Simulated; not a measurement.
# CH₄O₃Si: a spread of methods and bases, part 2 of 2

Gaussian basis; the settings change from run to run.

**7. PBE0/def2-TZVPD**

Contents of in.yaml:

```yaml
crystal:
  periodic: [false, false, false]
  atoms:
    - {symbol: O, position_ang: [-0.867042, 0.308479, -1.725141]}
    - {symbol: Si, position_ang: [0.136662, 0.113299, -0.469694]}
    - {symbol: O, position_ang: [1.586385, -0.095020, -1.160015]}
    - {symbol: C, position_ang: [-0.329740, -0.425391, 1.175030]}
    - {symbol: O, position_ang: [-0.022295, 1.034071, 0.870333]}
    - {symbol: H, position_ang: [-1.770707, 0.553720, -1.520769]}
    - {symbol: H, position_ang: [2.342400, -0.135257, -0.572369]}
    - {symbol: H, position_ang: [0.375102, -0.841317, 1.892808]}
    - {symbol: H, position_ang: [-1.362264, -0.558887, 1.492816]}
basis:
  gaussian: {orbitals: def2-TZVPD}
hamiltonian: {xc: {name: PBE0}}
output: {forces: true}
```

Run with:

```
$ dft run in.yaml --threads 2 --pin off --events-out ev --progress --plain --max-ram 4352MiB
```

Standard output, shortened:

```text
Functional definition: PBE0
  name "PBE0"
  cite "Adamo & Barone, J. Chem. Phys. 110, 6158 (1999) doi:10.1063/1.478522"
  cite "Perdew, Burke & Ernzerhof, Phys. Rev. Lett. 77, 3865 (1996) doi:10.1103/PhysRevLett.77.3865"
  parent pbe
[...]
1226 factors; their error is unknown
[...]
mean field -15115.63933076 eV, -555.4894996570 hartree, gradient 1.3e-5 eV, S^2 0.000000; 0 other end points of the search recorded, 0 dependent functions left out
[...]
reference -15115.63937556 eV, -555.4895013033 hartree; 24, 24 occupied and 212, 212 virtual orbitals, 1226 factors
Total energy: -15115.63937556 eV, -555.4895013033 hartree
Atom 0 at    -0.867042     0.308479    -1.725141 Å, force     0.002633     0.006809    -0.026320 eV/Å
Atom 1 at     0.136662     0.113299    -0.469694 Å, force    -0.011131    -0.036454     0.020166 eV/Å
Atom 2 at     1.586385    -0.095020    -1.160015 Å, force     0.011545     0.004946    -0.024452 eV/Å
Atom 3 at    -0.329740    -0.425391     1.175030 Å, force    -0.002023     0.003192     0.010085 eV/Å
Atom 4 at    -0.022295     1.034071     0.870333 Å, force    -0.002822     0.017604     0.028812 eV/Å
Atom 5 at    -1.770707     0.553720    -1.520769 Å, force    -0.022692     0.003944    -0.007944 eV/Å
Atom 6 at     2.342400    -0.135257    -0.572369 Å, force     0.024166    -0.002914     0.002432 eV/Å
Atom 7 at     0.375102    -0.841317     1.892808 Å, force     0.000513     0.001408    -0.001462 eV/Å
Atom 8 at    -1.362264    -0.558887     1.492816 Å, force    -0.000190     0.001464    -0.001316 eV/Å
Dipole moment:    -0.075132    -0.243409     0.156538 e Å
```

Run time: 7.5 s. Hardware: 2 threads of Arm Neoverse V1, shared host; peak memory 0.63 GiB.

Largest force 0.043 eV/Å, dipole 1.44 D.

**8. r2SCAN/cc-pVDZ**

Set apart from the defaults: D4 dispersion, the search for lower states set to light.

in.yaml: that of step 7 with these lines changed.

```diff
@@ -13,4 +13,4 @@
 basis:
-  gaussian: {orbitals: def2-TZVPD}
-hamiltonian: {xc: {name: PBE0}}
-output: {forces: true}
+  gaussian: {orbitals: cc-pVDZ}
+hamiltonian: {xc: {name: r2SCAN}, dispersion: d4}
+scf: {lower_state_search: light}
```

The command is unchanged.

Standard output:

```text
Functional definition: r2SCAN
  name "r2SCAN"
  cite "Furness, Kaplan, Ning, Perdew & Sun, J. Phys. Chem. Lett. 11, 8208 (2020) doi:10.1021/acs.jpclett.0c02405"
  cite "Furness, Kaplan, Ning, Perdew & Sun, J. Phys. Chem. Lett. 11, 9248 (2020) doi:10.1021/acs.jpclett.0c03077"
  parent r2scan
  parameter k0 = 0.174
  parameter k1 = 0.065
  parameter a1 = 4.9479
  exchange = r2scan_x(k0 = k0, k1 = k1, a1 = a1)
  correlation = r2scan_c
1055 factors; their error is unknown
mean field evaluation 1: about -15107.0059 eV, gradient 7.9e1 eV
mean field evaluation 2: about -15091.4483 eV, gradient 1.2e2 eV
mean field evaluation 4: about -15118.2773 eV, gradient 6.0e0 eV
mean field evaluation 8: about -15118.3561 eV, gradient 1.5e-1 eV
mean field evaluation 16: about -15118.3053 eV, gradient 4.4e-5 eV
mean field -15118.30528070 eV, -555.5874715102 hartree, gradient 4.4e-5 eV, S^2 0.000000; 0 other end points of the search recorded, 0 dependent functions left out
reference -15118.30528992 eV, -555.5874718490 hartree; 24, 24 occupied and 70, 70 virtual orbitals, 1055 factors
Total energy: -15118.34753188 eV, -555.5890242125 hartree
```

Run time: 2.9 s. Hardware: 2 threads of Arm Neoverse V1, shared host.

**9. B3LYP5/aug-pcseg-2**

Options: coordinates scaled by 0.92.

Contents of in.yaml:

```yaml
crystal:
  periodic: [false, false, false]
  atoms:
    - {symbol: O, position_ang: [-0.797678, 0.283801, -1.587129]}
    - {symbol: Si, position_ang: [0.125729, 0.104235, -0.432118]}
    - {symbol: O, position_ang: [1.459475, -0.087419, -1.067214]}
    - {symbol: C, position_ang: [-0.303361, -0.391360, 1.081028]}
    - {symbol: O, position_ang: [-0.020511, 0.951346, 0.800707]}
    - {symbol: H, position_ang: [-1.629051, 0.509422, -1.399107]}
    - {symbol: H, position_ang: [2.155008, -0.124437, -0.526580]}
    - {symbol: H, position_ang: [0.345094, -0.774011, 1.741384]}
    - {symbol: H, position_ang: [-1.253283, -0.514176, 1.373390]}
basis:
  gaussian: {orbitals: aug-pcseg-2}
hamiltonian: {xc: {name: B3LYP5}}
output: {forces: true}
```

Launched as before.

Standard output, shortened:

```text
Functional definition: B3LYP5
  name "B3LYP5"
  cite "Stephens, Devlin, Chabalowski & Frisch, J. Phys. Chem. 98, 11623 (1994) doi:10.1021/j100096a001"
  cite "Becke, Phys. Rev. A 38, 3098 (1988) doi:10.1103/PhysRevA.38.3098"
  cite "Lee, Yang & Parr, Phys. Rev. B 37, 785 (1988) doi:10.1103/PhysRevB.37.785"
  cite "Vosko, Wilk & Nusair, Can. J. Phys. 58, 1200 (1980) doi:10.1139/p80-159"
[...]
1377 factors; their error is unknown
[...]
mean field -15120.18728666 eV, -555.6566339537 hartree, gradient 3.5e-5 eV, S^2 0.000000; 0 other end points of the search recorded, 0 dependent functions left out
[...]
reference -15120.18757836 eV, -555.6566446736 hartree; 24, 24 occupied and 302, 302 virtual orbitals, 1377 factors
Total energy: -15120.18757836 eV, -555.6566446736 hartree
Atom 0 at    -0.797678     0.283801    -1.587129 Å, force     0.079354    -0.371781    -5.942547 eV/Å
Atom 1 at     0.125729     0.104235    -0.432118 Å, force     0.047615    -1.854016    -1.519657 eV/Å
Atom 2 at     1.459475    -0.087419    -1.067214 Å, force     2.358860    -0.687708    -5.421738 eV/Å
Atom 3 at    -0.303361    -0.391360     1.081028 Å, force    -0.787078    -2.529080     1.633115 eV/Å
Atom 4 at    -0.020511     0.951346     0.800707 Å, force     0.151949     6.740964     4.102135 eV/Å
Atom 5 at    -1.629051     0.509422    -1.399107 Å, force    -5.165977     1.355804     0.565672 eV/Å
Atom 6 at     2.155008    -0.124437    -0.526580 Å, force     4.565965    -0.308887     2.812070 eV/Å
Atom 7 at     0.345094    -0.774011     1.741384 Å, force     2.291152    -1.646634     2.556695 eV/Å
Atom 8 at    -1.253283    -0.514176     1.373390 Å, force    -3.541841    -0.698662     1.214254 eV/Å
Dipole moment:    -0.058775    -0.195211     0.119575 e Å
```

It took 15 s on 2 threads of Arm Neoverse V1, shared host; peak memory 1.1 GiB.

Largest force 7.892 eV/Å, dipole 1.14 D.

**10. PBE-QIDH/def2-SVP**

This run has density fitting with def2-universal-jkfit, high accuracy.

Contents of in.yaml:

```yaml
crystal:
  periodic: [false, false, false]
  atoms:
    - {symbol: O, position_ang: [-0.867042, 0.308479, -1.725141]}
    - {symbol: Si, position_ang: [0.136662, 0.113299, -0.469694]}
    - {symbol: O, position_ang: [1.586385, -0.095020, -1.160015]}
    - {symbol: C, position_ang: [-0.329740, -0.425391, 1.175030]}
    - {symbol: O, position_ang: [-0.022295, 1.034071, 0.870333]}
    - {symbol: H, position_ang: [-1.770707, 0.553720, -1.520769]}
    - {symbol: H, position_ang: [2.342400, -0.135257, -0.572369]}
    - {symbol: H, position_ang: [0.375102, -0.841317, 1.892808]}
    - {symbol: H, position_ang: [-1.362264, -0.558887, 1.492816]}
basis:
  gaussian: {orbitals: def2-SVP, fitting: {mean_field: def2-universal-jkfit}}
hamiltonian: {xc: {name: PBE-QIDH}}
accuracy: high
output: {forces: true}
```

Same command.

Standard output, shortened:

```text
Functional definition: PBE-QIDH
  name "PBE-QIDH"
  cite "Brémond, Sancho-García, Pérez-Jiménez & Adamo, J. Chem. Phys. 141, 031101 (2014) doi:10.1063/1.4890314"
  cite "Perdew, Burke & Ernzerhof, Phys. Rev. Lett. 77, 3865 (1996) doi:10.1103/PhysRevLett.77.3865"
[...]
506 factors; integrals over basis functions are off by at most 2.2e-1 eV
[...]
mean field -15090.07047102 eV, -554.5498613930 hartree, gradient 6.1e-8 eV, S^2 0.000000; 0 other end points of the search recorded, 0 dependent functions left out
9 core orbitals not correlated: weight in the atoms' cores, before any rotation towards them, 1.000 or more for the frozen orbitals, at most 0.000 for the correlated occupied ones
reference -15090.07047196 eV, -554.5498614274 hartree; 15, 15 occupied and 70, 70 virtual orbitals, 506 factors
second order -23.98958187 eV of doubles, -0.00000000 eV of singles
[...]
Total energy: -15098.06699925 eV, -554.8437283851 hartree
Atom 0 at    -0.867042     0.308479    -1.725141 Å, force    -0.401994     0.063710    -0.254418 eV/Å
Atom 1 at     0.136662     0.113299    -0.469694 Å, force     0.007735    -0.129609    -0.125560 eV/Å
Atom 2 at     1.586385    -0.095020    -1.160015 Å, force     0.470213    -0.082007    -0.052967 eV/Å
Atom 3 at    -0.329740    -0.425391     1.175030 Å, force     0.074382     0.332941    -0.087781 eV/Å
Atom 4 at    -0.022295     1.034071     0.870333 Å, force    -0.109523    -0.048733     0.444792 eV/Å
Atom 5 at    -1.770707     0.553720    -1.520769 Å, force     0.110402    -0.032488    -0.037309 eV/Å
Atom 6 at     2.342400    -0.135257    -0.572369 Å, force    -0.087645     0.002698    -0.083631 eV/Å
Atom 7 at     0.375102    -0.841317     1.892808 Å, force     0.091955    -0.073308     0.126764 eV/Å
Atom 8 at    -1.362264    -0.558887     1.492816 Å, force    -0.155525    -0.033205     0.070109 eV/Å
Dipole moment:    -0.083032    -0.269571     0.172554 e Å
```

Run time: 13 s. Hardware: 2 threads of Arm Neoverse V1, shared host.

Largest force 0.480 eV/Å, dipole 1.59 D.

**11. The runs in one table**

```tsv
level	charge	multiplicity	geometry	functions	energy (eV)	time
PBE-QIDH/pcseg-2	0	1	relaxed	210	-15112.045	7.5 s
LC-wPBE/def2-mTZVPP	0	3	shaken	138	-15112.755	10 s
BLYP/def2-SVP	0	1	shaken	94	-15112.468	1.6 s
SPW92/6-31++G**	0	1	shaken	123	-15036.894	1.2 s
B2GP-PLYP/def2-TZVPP	1	2	relaxed	222	-15106.413	49 s
PBE0/def2-TZVPD	0	1	relaxed	236	-15115.639	7.5 s
r2SCAN/cc-pVDZ	0	1	relaxed	94	-15118.348	2.9 s
B3LYP5/aug-pcseg-2	0	1	scaled	326	-15120.188	15 s
PBE-QIDH/def2-SVP	0	1	relaxed	94	-15098.067	13 s
```

**12. Outcome**

This closing draws on all 2 parts.

| quantity | value |
| --- | --- |
| runs | 9 |
| quickest | SPW92/6-31++G**, 1.2 s |
| slowest | B2GP-PLYP/def2-TZVPP, 49 s |
| spread of total energies, same state and geometry | 20.3 eV |
| dipole, same state and geometry | 1.44 to 1.59 D |

Run time spans a factor of 41, from SPW92/6-31++G** to B2GP-PLYP/def2-TZVPP. The jobs differ in tasks and options as well as level. The totals spread over 20 eV; they can't be compared across methods or bases. At the PBE0-D4/def2-TZVP geometry and in the same state, runs without warnings or point charges leave forces up to 0.48 eV/Å (PBE-QIDH/def2-SVP), against 7.9 eV/Å where the atoms were moved.
